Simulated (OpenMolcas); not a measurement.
**Ag⁴⁺ among point charges: CASSCF and CASPT2 levels and susceptibility**

How does a field of 6 point charges split the states of Ag⁴⁺, and what χT follows?

The numbers are computed with OpenMolcas 26.06 (state-averaged CASSCF and CASPT2, spin-orbit coupling by RASSI with atomic mean-field integrals), except any that are marked as measured or tabulated.

### Step 1. The system

```
Species                           : Ag⁴⁺ (silver, Z = 47, 43 electrons)
Basis                             : ANO-RCC-VDZP [6s5p3d1f], 43 functions
Scalar Hamiltonian                : DKH2, point nucleus
Inactive shells                   : 1s 2s 2p 3s 3p 3d 4s 4p
Active space                      : 7 electrons in 5 orbitals (4d)
Some configurations of this space : 4d⁷
Orbitals                          : optimised for each spin and parity, averaged over all roots
```

Outer shells as boxes (Hund's rule):

4d7
```
4d [↑↓][↑↓][↑ ][↑ ][↑ ]
```

The ion sits among 6 point charges of -1.5 e arranged as an octahedron (Oh), 1.76 Å from the ion.

Each step is its own input file, run in one work folder so that later steps find the files of earlier ones. Labels, J, g values, rates, χT and fits are worked out afterwards by a script from the matrices that RASSI stores. The input lists half of the charges; inversion (Group=XYZ) makes the rest.

### Step 2. One- and two-electron integrals

File a.inp:

```
&GATEWAY
Coord
1

Ag 0.0 0.0 0.0
Basis=ANO-RCC-VDZP
Group=XYZ
NoMove
AngMom=0.0 0.0 0.0
AMFI
XField
3 Angstrom 0
1.760000 0.000000 0.000000 -1.500000
0.000000 1.760000 0.000000 -1.500000
0.000000 0.000000 1.760000 -1.500000
&SEWARD
```

Command:

```console
$ OMP_NUM_THREADS=1 MOLCAS_MEM=1689 MOLCAS_PROJECT=a pymolcas a.inp > a.log
```

Standard output:

```text
Basis set label: AG.ANO-RCC...6S5P3D1F.

      Electronic valence basis set:
      ------------------
      Associated Effective Charge  47.000000 au
      Associated Actual Charge     47.000000 au
      Nuclear Model: Point charge

      Shell  nPrim  nBasis  Cartesian Spherical Contaminant
         s      21       6        X
         p      18       5        X
         d      13       3                 X
         f       6       1                 X
                  Relativistic Douglas-Kroll-Hess integrals:
                    - DKH order of Hamiltonian: 2
                    - DKH order of Properties : 0
                  Atomic mean-field integrals
```

### Step 3. CASSCF: quartets of even parity, 10 roots

File a.inp:

```
&RASSCF
FileOrb=start.orb
Symmetry=1
Spin=4
nActEl=7 0 0
Inactive=9 9
Ras2=5 0
CIRoot=10 10 1
SDav=10
CIMx=300
Iter=120 100
PrWF=0.3
OrbListing=Nothing
MaxOrb=0
>>> COPY $Project.JobIph JOB001
```

start.orb holds the contracted functions of the basis, ordered by shell, or the orbitals of the step before.

Standard output (excerpt; [...] marks lines left out):

```text
[...]
      Number of active orbitals                  5
[...]
      Spin quantum number                      1.5
[...]
      Active orbitals                            5   0
[...]
      Number of CSFs                            10
      Number of root(s) required                10
[...]
      Convergence after  8 iterations
[...]
      Natural orbitals and occupation numbers for root  1
      sym 1:   1.095303   1.904697   1.000000   1.904697   1.095303
      Natural orbitals and occupation numbers for root  2
      sym 1:   1.960696   1.960696   1.000000   1.039304   1.039304
      Natural orbitals and occupation numbers for root  3
      sym 1:   1.960712   1.039288   1.000000   1.960712   1.039288
::    RASSCF root number  1 Total energy:  -5318.71919355
::    RASSCF root number  2 Total energy:  -5318.71919355
::    RASSCF root number  3 Total energy:  -5318.71919355
[...]
::    RASSCF root number  7 Total energy:  -5318.65209252
::    RASSCF root number  8 Total energy:  -5318.62027634
::    RASSCF root number  9 Total energy:  -5318.62027634
::    RASSCF root number 10 Total energy:  -5318.62027634
```

### Step 4. CASSCF: doublets of even parity, 40 roots

File a.inp:

```
&RASSCF
FileOrb=start.orb
Symmetry=1
Spin=2
nActEl=7 0 0
Inactive=9 9
Ras2=5 0
CIRoot=40 40 1
SDav=40
CIMx=300
Iter=120 100
PrWF=0.3
OrbListing=Nothing
MaxOrb=0
>>> COPY $Project.JobIph JOB002
```

Standard output (excerpt; [...] marks lines left out):

```text
[...]
      Number of active orbitals                  5
[...]
      Spin quantum number                      0.5
[...]
      Active orbitals                            5   0
[...]
      Number of CSFs                            40
      Number of root(s) required                40
[...]
      Convergence after  7 iterations
[...]
      Natural orbitals and occupation numbers for root  1
      sym 1:   1.954589   1.921674   0.158159   1.951902   1.013676
      Natural orbitals and occupation numbers for root  2
      sym 1:   1.963769   1.930855   1.013676   1.933541   0.158159
      Natural orbitals and occupation numbers for root  3
      sym 1:   1.052400   1.931292   1.067074   1.932505   1.016729
::    RASSCF root number  1 Total energy:  -5318.65897868
::    RASSCF root number  2 Total energy:  -5318.65897868
::    RASSCF root number  3 Total energy:  -5318.63385844
[...]
::    RASSCF root number 27 Total energy:  -5318.56347296
::    RASSCF root number 28 Total energy:  -5318.56347296
::    RASSCF root number 29 Total energy:  -5318.52239872
::    RASSCF root number 30 Total energy:  -5318.52239872
```

### Step 5. State interaction with spin-orbit coupling

File a.inp:

```
&RASSI
NrOfJobIphs=2 10 40
1 2 3 4 5 6 7 8 9 10
1 2 3 4 5 6 7 8 9 10 11 12 13 14 15 16 17 18 19 20 21 22 23 24 25 26 27
28 29 30 31 32 33 34 35 36 37 38 39 40
IphNames
JOB001
JOB002
EJob
SpinOrbit
DIPRint=1.0
SOCoupling=1000.0
Subsets=2
Property=9
'ANGMOM' 1 'ANGMOM' 2 'ANGMOM' 3 'MLTPL  1' 1 'MLTPL  1' 2 'MLTPL  1' 3
'AMFI' 1 'AMFI' 2 'AMFI' 3
SOProperty=3
'ANGMOM' 1 'ANGMOM' 2 'ANGMOM' 3
```

Standard output:

```text
SPIN-FREE ENERGIES:
  (Shifted by EMIN (a.u.) =      -5318.7191935493)

 SF State       Relative EMIN(au)   Rel lowest level(eV)    D:o, cm**(-1)      L_eff

     1             0.0000000000        0.0000000000              0.0000         3.0
     2             0.0000000000        0.0000000000              0.0000         3.0
     3             0.0000000000        0.0000000000              0.0000         3.0
     4             0.0309097429        0.8410969523           6783.9044         3.0
     5             0.0309097429        0.8410969523           6783.9044         3.0
     6             0.0309097429        0.8410969523           6783.9044         3.0
    11             0.0602148713        1.6385301214          13215.6367         4.0
    12             0.0602148713        1.6385301214          13215.6367         4.0
     7             0.0671010294        1.8259120274          14726.9737         3.0
    13             0.0853351075        2.3220865692          18728.8913         4.4
    14             0.0853351075        2.3220865692          18728.8913         4.4
    15             0.0853351075        2.3220865692          18728.8913         4.4
    16             0.0875295206        2.3817995926          19210.5093         3.9
    17             0.0875295206        2.3817995926          19210.5093         3.9
    18             0.0875295206        2.3817995926          19210.5093         3.9
    10             0.0989172092        2.6916743862          21709.8180         1.1
     9             0.0989172092        2.6916743862          21709.8180         1.1
     8             0.0989172092        2.6916743862          21709.8180         1.1
    19             0.1082308037        2.9451102041          23753.9158         4.0
    20             0.1100476198        2.9945482869          24152.6608         2.8
    21             0.1100476198        2.9945482869          24152.6608         2.8
    22             0.1100476198        2.9945482869          24152.6608         2.8
    23             0.1246663763        3.3923449163          27361.1070         4.4
    24             0.1246663763        3.3923449163          27361.1070         4.4
    25             0.1246663763        3.3923449163          27361.1070         4.4
    26             0.1273094596        3.4642668783          27941.1967         4.6
    27             0.1273094596        3.4642668783          27941.1967         4.6
    28             0.1273094596        3.4642668783          27941.1967         4.6
    29             0.1364495687        3.7129819179          29947.2188         4.1
    30             0.1364495687        3.7129819179          29947.2188         4.1
    31             0.1506026682        4.0981073741          33053.4651         3.1
    32             0.1506026682        4.0981073741          33053.4651         3.1
    33             0.1506026682        4.0981073741          33053.4651         3.1
    34             0.1542193466        4.1965222060          33847.2342         4.2
    35             0.1542193466        4.1965222060          33847.2342         4.2
    36             0.1542193466        4.1965222060          33847.2342         4.2
    37             0.1557205928        4.2373731960          34176.7197         3.4
    38             0.1557205928        4.2373731960          34176.7197         3.4
    39             0.1967948252        5.3550599989          43191.4717         3.0
    40             0.1967948252        5.3550599989          43191.4717         3.0
Eigenvalues of complex Hamiltonian:
   -----------------------------------
  (Shifted by EMIN (a.u.) =      -5318.7191935493)

 SO State       Relative EMIN(au)   Rel lowest level(eV)    D:o, cm**(-1)     J-value

     1            -0.0149816663        0.0000000000              0.0000         3.5
     2            -0.0149816663        0.0000000000              0.0000         3.5
     3            -0.0102361217        0.1291328457           1041.5266         2.9
     4            -0.0102361217        0.1291328457           1041.5266         3.3
     5            -0.0102361217        0.1291328457           1041.5266         3.7
     6            -0.0102361217        0.1291328457           1041.5266         3.4
     7            -0.0019210631        0.3553971175           2866.4711         3.2
     8            -0.0019210631        0.3553971175           2866.4711         2.8
     9            -0.0019210631        0.3553971175           2866.4711         3.2
    10            -0.0019210631        0.3553971175           2866.4711         2.8
    11             0.0051405098        0.5475523045           4416.3072         2.4
    12             0.0051405098        0.5475523045           4416.3072         2.4
    13             0.0266955488        1.1340947963           9147.0914         3.0
    14             0.0266955488        1.1340947963           9147.0914         2.7
    15             0.0266955488        1.1340947963           9147.0914         2.7
    16             0.0266955488        1.1340947963           9147.0914         2.9
    17             0.0280324548        1.1704738640           9440.5084         2.8
    18             0.0280324548        1.1704738640           9440.5084         2.8
    19             0.0318613336        1.2746629627          10280.8501         2.3
    20             0.0318613336        1.2746629627          10280.8501         2.3
    21             0.0318613336        1.2746629627          10280.8501         2.1
    22             0.0318613336        1.2746629627          10280.8501         2.2
    23             0.0340710111        1.3347913517          10765.8183         2.4
    24             0.0340710111        1.3347913517          10765.8183         2.4
    25             0.0579985714        1.9858934354          16017.3108         3.3
    26             0.0579985714        1.9858934354          16017.3108         3.3
    27             0.0579985714        1.9858934354          16017.3108         3.4
    28             0.0579985714        1.9858934354          16017.3108         3.4
    29             0.0679711231        2.2572603912          18206.0329         2.3
    30             0.0679711231        2.2572603912          18206.0329         2.2
    31             0.0679711231        2.2572603912          18206.0329         2.2
    32             0.0679711231        2.2572603912          18206.0329         2.3
    33             0.0782500500        2.5369642434          20461.9966         3.9
    34             0.0782500500        2.5369642434          20461.9966         3.9
    35             0.0782500500        2.5369642434          20461.9966         3.3
    36             0.0782500500        2.5369642434          20461.9966         3.2
    37             0.0843640061        2.7033334640          21803.8548         2.1
    38             0.0843640061        2.7033334640          21803.8548         2.1
    39             0.0843640061        2.7033334640          21803.8548         2.1
    40             0.0843640061        2.7033334640          21803.8548         2.1
    41             0.0883301318        2.8112572420          22674.3188         3.7
Weights of the five most important spin-orbit-free states for each spin-orbit state.

 SO State  Total energy (au)           Spin-free states, spin, and weights
 -------------------------------------------------------------------------------------------------------
    1        -0.014982       1 1.5  0.3201    3 1.5  0.3201    2 1.5  0.3201   19 0.5  0.0116    5 1.5  0.0069
    2        -0.014982       1 1.5  0.3201    3 1.5  0.3201    2 1.5  0.3201   19 0.5  0.0116    5 1.5  0.0069
    3        -0.010236       3 1.5  0.4896    1 1.5  0.2008    2 1.5  0.1912    5 1.5  0.0318    4 1.5  0.0306
    4        -0.010236       3 1.5  0.3951    1 1.5  0.2823    2 1.5  0.2043    6 1.5  0.0324    4 1.5  0.0299
    5        -0.010236       1 1.5  0.3835    2 1.5  0.3152    3 1.5  0.1829    5 1.5  0.0333    4 1.5  0.0314
    6        -0.010236       2 1.5  0.4649    1 1.5  0.3089    3 1.5  0.1079    6 1.5  0.0347    4 1.5  0.0284
    7        -0.001921       3 1.5  0.3123    2 1.5  0.3002    1 1.5  0.1942    6 1.5  0.0571    5 1.5  0.0508
    8        -0.001921       1 1.5  0.3547    2 1.5  0.2270    3 1.5  0.2249    5 1.5  0.0552    4 1.5  0.0460
    9        -0.001921       3 1.5  0.3132    2 1.5  0.3113    1 1.5  0.1821    4 1.5  0.0516    5 1.5  0.0497
   10        -0.001921       1 1.5  0.3445    2 1.5  0.2371    3 1.5  0.2251    4 1.5  0.0588    6 1.5  0.0484
   11         0.005141       3 1.5  0.3204    1 1.5  0.3204    2 1.5  0.3204    5 1.5  0.0106    4 1.5  0.0106
   12         0.005141       1 1.5  0.3204    3 1.5  0.3204    2 1.5  0.3204    5 1.5  0.0106    4 1.5  0.0106
```

Time for these steps: 10 s (1 thread of Arm Neoverse V1, shared host).

Spin-free states, with their symmetry labels:

| state | degeneracy | E (cm-1) | free-ion L (%) |
| --- | --- | --- | --- |
| 4T1 | 3 | 0 | F (98) |
| 4T2 | 3 | 6784 | F (100) |
| 2E | 2 | 13216 | G (54) |
| 4A2 | 1 | 14727 | F (100) |
| 2T1 | 3 | 18729 | G (65) |
| 2T2 | 3 | 19211 | G (80) |
| 4T1 | 3 | 21710 | P (98) |
| 2A1 | 1 | 23754 | G (100) |
| 2T1 | 3 | 24153 | P (67) |
| 2T2 | 3 | 27361 | H (67) |
| 2T1 | 3 | 27941 | H (74) |
| 2E | 2 | 29947 | H (61) |
| 2T2 | 3 | 33053 | D (71) |
| 2T1 | 3 | 33847 | H (61) |
| 2E | 2 | 34177 | D (46) |
| 2T2 | 3 | 43191 | F (96) |
| 2T1 | 3 | 44583 | F (89) |
| 2A2 | 1 | 45117 | F (100) |
| 2E | 2 | 66942 | D (99) |
| 2T2 | 3 | 67534 | D (95) |

With spin-orbit coupling:

| E (cm-1) | Degeneracy | Label | 2S+1 | g |
| --- | --- | --- | --- | --- |
| 0.0 | 2 | Γ6 | 4 | 4.79 4.79 4.79 |
| 1042 | 4 | Γ8 | 4 |  |
| 2866 | 4 | Γ8 | 4 |  |
| 4416 | 2 | Γ7 | 4 | 0.14 0.14 0.14 |
| 9147 | 4 | Γ8 | 4 |  |
| 9441 | 2 | Γ6 | 4 | 2.82 2.82 2.82 |
| 10281 | 4 | Γ8 | 4 |  |
| 10766 | 2 | Γ7 | 4 | 2.05 2.05 2.05 |
| 16017 | 4 | Γ8 | 2 |  |
| 18206 | 4 | Γ8 | 4 |  |
| 20462 | 4 | Γ8 | 2 |  |
| 21804 | 4 | Γ8 | 2 |  |
| 22674 | 2 | Γ6 | 2 | 0.62 0.62 0.62 |
| 22746 | 2 | Γ7 | 4 | 1.47 1.47 1.47 |
| 23474 | 4 | Γ8 | 4 |  |
| 23865 | 4 | Γ8 | 4 |  |
| 24420 | 2 | Γ7 | 2 | 0.07 0.07 0.07 |
| 25103 | 2 | Γ6 | 4 | 1.86 1.86 1.86 |
| 26205 | 2 | Γ6 | 2 | 1.92 1.92 1.92 |
| 28621 | 4 | Γ8 | 2 |  |
| 30171 | 2 | Γ7 | 2 | 2.16 2.16 2.16 |
| 30676 | 4 | Γ8 | 2 |  |
| 30901 | 2 | Γ6 | 2 | 0.52 0.52 0.52 |
| 31095 | 2 | Γ6 | 2 | 1.33 1.33 1.33 |

Principal g values are given for doublets only; a zero marks a field direction without first-order Zeeman splitting.

Powder χT (cm³ K/mol): 2.16 at 2 K, 2.18 at 5 K, 2.19 at 10 K, 2.23 at 20 K, 2.35 at 50 K, 2.54 at 100 K, 2.73 at 150 K, 2.92 at 200 K, 3.11 at 250 K, 3.28 at 300 K.

A ligand-field fit to the states below 45000 cm-1 gives 10Dq = 7599 cm-1, B = 1068 cm-1 and C = 4308 cm-1 (C/B = 4.03), with a deviation of 132 cm-1.

### Step 6. CASPT2: IPEA 0.25, imaginary shift 0.1 (closed shells correlated: 4s 4p)

File a.inp:

```
>>> COPY JOB001 $Project.JobIph
&CASPT2
Multistate=10 1 2 3 4 5 6 7 8 9 10
NoMult
Frozen=8 6
IPEA=0.25
Imaginary=0.1
MaxIter=60
WThr=0.0 0.3 0.05
PrWF=0.5
NoMix
>>> COPY JOB002 $Project.JobIph
&CASPT2
Multistate=40 1 2 3 4 5 6 7 8 9 10 11 12 13 14 15 16 17 18 19 20 21 22
23 24 25 26 27 28 29 30 31 32 33 34 35 36 37 38 39 40
NoMult
Frozen=8 6
IPEA=0.25
Imaginary=0.1
MaxIter=60
WThr=0.0 0.3 0.05
PrWF=0.5
NoMix
```

Command:

```console
$ OMP_NUM_THREADS=1 MOLCAS_MEM=1689 MOLCAS_PROJECT=a pymolcas a.inp > a.log
```

Standard output (excerpt; [...] marks lines left out):

```text
[...]
      Active orbitals                            5   0
[...]
      E2 (Variational):          -0.2472820695
      Total energy:           -5318.9664756189
[...]
::    CASPT2 Root  1     Total energy:  -5318.96647562
::    CASPT2 Root  2     Total energy:  -5318.96604219
[...]
::    CASPT2 Root 27     Total energy:  -5318.81646621
::    CASPT2 Root 28     Total energy:  -5318.81614318
::    CASPT2 Root 29     Total energy:  -5318.78499924
::    CASPT2 Root 30     Total energy:  -5318.78504323
```

This run: 3.3 s of run time, 1 thread of Arm Neoverse V1, shared host.

SS-CASPT2: lowest energy less the reference's lowest, -0.2470 hartree; reference weights 0.954 to 0.960.

Spin-free states, with their symmetry labels:

| state | degeneracy | E (cm-1) | free-ion L (%) |
| --- | --- | --- | --- |
| 4T1 | 3 | 0 | F (98) |
| 4T2 | 3 | 6850 | F (100) |
| 2E | 2 | 12444 | G (54) |
| 4A2 | 1 | 15606 | F (100) |
| 2T1 | 3 | 17609 | G (65) |
| 2T2 | 3 | 17856 | G (80) |
| 4T1 | 3 | 20242 | P (98) |
| 2T1 | 3 | 21100 | P (67) |
| 2A1 | 1 | 22458 | G (100) |
| 2T2 | 3 | 26088 | H (67) |
| 2T1 | 3 | 27104 | H (74) |
| 2E | 2 | 28478 | H (61) |
| 2T2 | 3 | 31176 | D (71) |
| 2T1 | 3 | 32766 | H (61) |
| 2E | 2 | 32895 | D (46) |
| 2T2 | 3 | 39745 | F (96) |
| 2T1 | 3 | 41450 | F (89) |
| 2A2 | 1 | 41770 | F (100) |
| 2E | 2 | 61603 | D (99) |
| 2T2 | 3 | 62112 | D (95) |

With spin-orbit coupling:

```
E (cm-1)  Degeneracy  Label  2S+1               g
       0           2     Γ6     4  4.79 4.79 4.79
    1040           4     Γ8     4                
    2860           4     Γ8     4                
    4430           2     Γ7     4  0.15 0.15 0.15
    9190           4     Γ8     4                
    9510           2     Γ6     4  2.82 2.82 2.82
   10310           4     Γ8     4                
   10800           2     Γ7     4  2.05 2.05 2.05
   15210           4     Γ8     2                
   18740           4     Γ8     4                
   19110           4     Γ8     2                
   20210           4     Γ8     2                
   21340           2     Γ7     4  1.60 1.60 1.60
   21460           2     Γ6     2  0.22 0.22 0.22
   22060           4     Γ8     4                
   22550           4     Γ8     2                
   23050           2     Γ7     2  0.08 0.08 0.08
   23160           2     Γ6     2  1.26 1.26 1.26
   24870           2     Γ6     2  1.92 1.92 1.92
   26660           4     Γ8     2                
   28660           2     Γ6     2  2.00 2.00 2.00
   28910           2     Γ7     2  2.19 2.19 2.19
   29600           4     Γ8     2                
   30190           2     Γ6     2  2.63 2.63 2.63
```

Powder χT (cm³ K/mol): 2.16 at 2 K, 2.17 at 5 K, 2.19 at 10 K, 2.23 at 20 K, 2.35 at 50 K, 2.54 at 100 K, 2.73 at 150 K, 2.92 at 200 K, 3.10 at 250 K, 3.27 at 300 K.

A ligand-field fit to the states below 45000 cm-1 gives 10Dq = 7819 cm-1, B = 942 cm-1 and C = 4090 cm-1 (C/B = 4.34), with a deviation of 451 cm-1.

### Step 7. The methods side by side

A. CASSCF
B. SS-CASPT2, IPEA 0.25, imaginary shift 0.1 (closed shells correlated: 4s 4p)

| method | ground state | first state of that spin (cm-1) | first gap with spin-orbit (cm-1) | χT at 300 K |
| --- | --- | --- | --- | --- |
| A | 4T1 | 4T2 6784 | 1041.5 | 3.28 |
| B | 4T1 | 4T2 6850 | 1042.1 | 3.27 |

### Step 8. Results

| quantity | value |
| --- | --- |
| method | SS-CASPT2, IPEA 0.25, imaginary shift 0.1 (closed shells correlated: 4s 4p) |
| spin-free ground state | 4T1, 3-fold in its orbital part |
| first state of the same spin within the active space | 4T2 at 6850 cm⁻¹ |
| lowest level | 2-fold Γ6, g = 4.79, 4.79, 4.79 |
| next level | 1042.1 cm⁻¹ |
| χT at 300 K | 3.27 cm³ K/mol |
| effective moment at 300 K | 5.12 μB |

Cost by method:

| method | time of its own steps | time with the reference |
| --- | --- | --- |
| A. CASSCF | 10 s | 10 s |
| B. SS-CASPT2, IPEA 0.25, imaginary shift 0.1, +4s 4p | 3.3 s | 13 s |

Times are of one thread on a shared host.

In words: The spin-free ground state (4T1) comes to 98 % from free-ion F terms and keeps the highest spin of the shell. χT at 300 K is 3.27, against 1.88 cm³ K/mol for the spin alone, so orbital moment adds to it. An active space of the d shell alone favours high spin; real ions in strong fields can be low spin. A ligand-field fit to the states below 45000 cm-1 gives 10Dq = 7819 cm-1, B = 942 cm-1 and C = 4090 cm-1 (C/B = 4.34), with a deviation of 451 cm-1. CASPT2 does not keep the components of a term degenerate, and the means are used. The field of point charges can differ much from that of real complexes. With metal d orbitals alone active, the gaps between spin states are rough; where two lie within a few thousand cm-1, their order is open. This is an electrostatic model: the charges have no orbitals.
